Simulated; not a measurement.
# ZrS: a line through a two-coordinate scan, part 2 of 2

One line of a two-coordinate grid on ZrS (Fm-3m, No. 225; 2 atoms in the cell): total spin moment of the cell, held fixed is varied, at volume per atom = 14.63 Å³.

DFT LDA, scalar-relativistic, plane waves, PAW. Earlier steps stand in the parts before.

## (10) Grid point (14.63 Å³, 0.7 μB)

The COD entry's cell or inner coordinates are ideal or old and differ from later refinements, so a difference from it is no clean test against experiment.

File input.yaml:

```yaml
crystal:
  lattice:
    - [0.0, 2.4459881587, 2.4459881587]
    - [2.4459881587, 0.0, 2.4459881587]
    - [2.4459881587, 2.4459881587, 0.0]
  atoms:
    - { symbol: Zr, position: [0.0, 0.0, 0.0], spin: 0.7 }
    - { symbol: S, position: [0.5, 0.5, 0.5] }
basis:
  ecutwfc: 420
kpoints:
  mp_grid: { grid: [16, 16, 16] }
hamiltonian:
  xc: lda
  pseudopotentials: { kind: paw, paw: { folder: soft_1 } }
scf:
  occupations: { method: gaussian, width: 0.15 }
  lower_state_search: "off"
output:
  forces: true
  stress: true
  eigenvalues: true
  populations: true
magnetization:
  spin_polarized: true
  initial_magnetization: 0.7
  spin_locking: { lock_magnetization: hard }
```

Run with:

```
dft run input.yaml --threads 2 --pin off --max-ram 4096MiB --backend cpu --events-out ev --progress --plain --runs-dir out
```

The log of the run (excerpt; [...] marks lines left out):

```text
Warning: <dir> the record states the generating functional pbe (its physics header spells it `PBE`), which answers neither for hamiltonian.xc's functional nor for the lda family's — results may be inconsistent (PPs are generated against a specific XC)
[...]
Warning: output.stress: scf.convergence.dr2_threshold = 1e-7 eV (the SCF's general default) is looser than the 2e-10 eV advised for a printed stress (1e-10 eV for each atom of the cell: 2). What an SCF threshold leaves in a stress goes as its square root, and in the free energy as the [...]
Warning: RAYON_NUM_THREADS=2 ignored (pool sized by the plan → 2); use --threads N
[...]
Pseudopotentials: kind: paw
Pseudopotential: Zr, paw, valence charge 12, recommended cutoff 420 eV (normal), <dir>
Pseudopotential: S, paw, valence charge 6, recommended cutoff 420 eV (normal), <dir>
Functional definition: SPW92
[...]
Crystal: 2 atoms, lattice volume = 29.268 Å³
Basis set: ecut = 420 eV, 537 PW (Γ)
Bands: 14, of which v1, the nominal top of the filled ones, is band 9 counted from 1 (8 counted from 0)
Symmetry: 48 space group operations
[...]
Magnetization: 0.7000 μB (9.3500 up, 8.6500 down)
Absolute magnetization: 0.7000 μB (∫|ρ↑−ρ↓|, with the PAW one-centre terms)
Spin contamination: 0.0001 ħ² per cell (⟨S²⟩ above its minimum at these occupations)
Per-site moments (μB) at R_I (Å): [(0.2805342267589052, 1.00897011546375), (0.10481340158641658, 1.00897011546375)]
Free energy (F): -4949.635544 eV
[...]
E sigma→0 (E₀):  -4949.630123 eV
Entropy (-TS):   -0.010842 eV (-5.421 meV/atom)
Fermi energy:    17.941567 (↑ 18.477765, ↓ 17.405369) eV
[...]
--- Forces (eV/Å), atoms counted from 1 ---
  atom   1  Zr    -0.00000000     0.00000000    -0.00000000
  atom   2  S      0.00000000    -0.00000000    -0.00000000
[...]
--- Stress (GPa, compression-positive) ---
       32.690640       0.000000       0.000000
        0.000000      32.690640      -0.000000
        0.000000      -0.000000      32.690640
  P = ⅓ Tr σ = 32.6906 GPa (326.906 kbar)
--- Band table (eV; the first three rows and the last of 290) ---
  k-point 0 ↑: bands = ["-31.4097", "-9.4480", "-9.4480", "-9.4480", "1.2265", "14.5066", "14.5066", "14.5066", "16.0014", "16.0014", "16.0014", "16.9466", "16.9466", "21.7342"]
[...]
--- Löwdin populations: 2 sites ---
  site symbol       q [e]    m [muB]
     0     Zr     11.9576     0.5755
     1      S      5.8732     0.0669
  spilling = 0.009399 (of n_electrons = 18.000000)
```

It took 2.5 s on 2 threads of Intel Xeon 6975P-C (Granite Rapids), shared host; peak memory 0.41 GiB.

## (11) Point (14.63 Å³, 0.8 μB)

input.yaml: that of step 10 with these lines changed.

```diff
@@ -6,3 +6,3 @@
   atoms:
-    - { symbol: Zr, position: [0.0, 0.0, 0.0], spin: 0.7 }
+    - { symbol: Zr, position: [0.0, 0.0, 0.0], spin: 0.8 }
     - { symbol: S, position: [0.5, 0.5, 0.5] }
@@ -25,3 +25,3 @@
   spin_polarized: true
-  initial_magnetization: 0.7
+  initial_magnetization: 0.8
   spin_locking: { lock_magnetization: hard }
```

Run with:

```
dft run input.yaml --threads 2 --pin off --max-ram 4096MiB --backend cpu --events-out ev --progress --plain --runs-dir out
```

The log of the run (excerpt; [...] marks lines left out):

```text
[...]
SCF converged after 8 iterations
Stability checked in part: among states of this total moment the steps that led to this state did not find it unstable. No probe was made; neither looks for a lower state of another moment (fixed_total_moment; see scf.lower_state_search)
Magnetization: 0.8000 μB (9.4000 up, 8.6000 down)
Absolute magnetization: 0.8000 μB (∫|ρ↑−ρ↓|, with the PAW one-centre terms)
Spin contamination: 0.0001 ħ² per cell (⟨S²⟩ above its minimum at these occupations)
Per-site moments (μB) at R_I (Å): [(0.320038159662534, 1.00897011546375), (0.11975151896020415, 1.00897011546375)]
Free energy (F): -4949.577470 eV
[...]
E sigma→0 (E₀):  -4949.572419 eV
Entropy (-TS):   -0.010103 eV (-5.051 meV/atom)
Fermi energy:    17.930666 (↑ 18.557222, ↓ 17.304110) eV
[...]
--- Forces (eV/Å), atoms counted from 1 ---
  atom   1  Zr    -0.00000000     0.00000000     0.00000000
  atom   2  S      0.00000000    -0.00000000     0.00000000
[...]
--- Stress (GPa, compression-positive) ---
       33.205132       0.000000      -0.000000
       -0.000000      33.205132       0.000000
        0.000000       0.000000      33.205132
  P = ⅓ Tr σ = 33.2051 GPa (332.051 kbar)
--- Band table (eV; the first three rows and the last of 290) ---
  k-point 0 ↑: bands = ["-31.4128", "-9.4546", "-9.4546", "-9.4546", "1.2146", "14.4958", "14.4958", "14.4958", "15.9834", "15.9834", "15.9834", "16.9336", "16.9336", "21.7163"]
[...]
--- Löwdin populations: 2 sites ---
  site symbol       q [e]    m [muB]
     0     Zr     11.9562     0.6576
     1      S      5.8735     0.0764
  spilling = 0.009463 (of n_electrons = 18.000000)
```

It took 2.4 s on 2 threads of Intel Xeon 6975P-C (Granite Rapids), shared host; peak memory 0.41 GiB.

## (12) Point (14.63 Å³, 0.9 μB)

input.yaml: that of step 11 with these lines changed.

```diff
@@ -6,3 +6,3 @@
   atoms:
-    - { symbol: Zr, position: [0.0, 0.0, 0.0], spin: 0.8 }
+    - { symbol: Zr, position: [0.0, 0.0, 0.0], spin: 0.9 }
     - { symbol: S, position: [0.5, 0.5, 0.5] }
@@ -25,3 +25,3 @@
   spin_polarized: true
-  initial_magnetization: 0.8
+  initial_magnetization: 0.9
   spin_locking: { lock_magnetization: hard }
```

Run with:

```
dft run input.yaml --threads 2 --pin off --max-ram 4096MiB --backend cpu --events-out ev --progress --plain --runs-dir out
```

The log of the run (excerpt; [...] marks lines left out):

```text
[...]
SCF converged after 8 iterations
Stability checked in part: among states of this total moment the steps that led to this state did not find it unstable. No probe was made; neither looks for a lower state of another moment (fixed_total_moment; see scf.lower_state_search)
Magnetization: 0.9000 μB (9.4500 up, 8.5500 down)
Absolute magnetization: 0.9000 μB (∫|ρ↑−ρ↓|, with the PAW one-centre terms)
Spin contamination: 0.0002 ħ² per cell (⟨S²⟩ above its minimum at these occupations)
Per-site moments (μB) at R_I (Å): [(0.35961083988921416, 1.00897011546375), (0.13541849582061066, 1.00897011546375)]
Free energy (F): -4949.509946 eV
[...]
E sigma→0 (E₀):  -4949.504780 eV
Entropy (-TS):   -0.010332 eV (-5.166 meV/atom)
Fermi energy:    17.909896 (↑ 18.634856, ↓ 17.184936) eV
[...]
--- Forces (eV/Å), atoms counted from 1 ---
  atom   1  Zr    -0.00000000     0.00000000    -0.00000000
  atom   2  S      0.00000000    -0.00000000     0.00000000
[...]
--- Stress (GPa, compression-positive) ---
       33.815996       0.000000      -0.000000
        0.000000      33.815996      -0.000000
        0.000000      -0.000000      33.815996
  P = ⅓ Tr σ = 33.8160 GPa (338.160 kbar)
--- Band table (eV; the first three rows and the last of 290) ---
  k-point 0 ↑: bands = ["-31.4131", "-9.4586", "-9.4586", "-9.4586", "1.2032", "14.4855", "14.4855", "14.4855", "15.9663", "15.9663", "15.9663", "16.9220", "16.9220", "21.6989"]
[...]
--- Löwdin populations: 2 sites ---
  site symbol       q [e]    m [muB]
     0     Zr     11.9546     0.7390
     1      S      5.8741     0.0870
  spilling = 0.009517 (of n_electrons = 18.000000)
```

It took 2.3 s on 2 threads of Intel Xeon 6975P-C (Granite Rapids), shared host; peak memory 0.41 GiB.

## (13) What came out

What follows sums up all 2 parts.

```
total spin moment of the cell, held fixed (μB)  step  energy (meV/atom)  pressure (GPa)  absolute magnetic moment (μB per cell)
                                           0.0     3                  0           31.02                                    0.00
                                           0.1     4                2.4           31.08                                    0.10
                                           0.2     5                  9           31.23                                    0.20
                                           0.3     6                 20           31.43                                    0.30
                                           0.4     7                 34           31.67                                    0.40
                                           0.5     8                 51           31.95                                    0.50
                                           0.6     9                 72           32.28                                    0.60
                                           0.7    10                 97           32.69                                    0.70
                                           0.8    11                126           33.20                                    0.80
                                           0.9    12                160           33.82                                    0.90
                                           1.0     –                198           34.48                                    1.00
```

Energies count from the lowest point of the line. Rows without a step come from runs not printed here or follow by symmetry.

**Reading.** The highest point computed, at 1.0 μB, lies 198 meV/atom above the lowest. This is one cut through a surface in two coordinates; the map's lowest point lies off it.
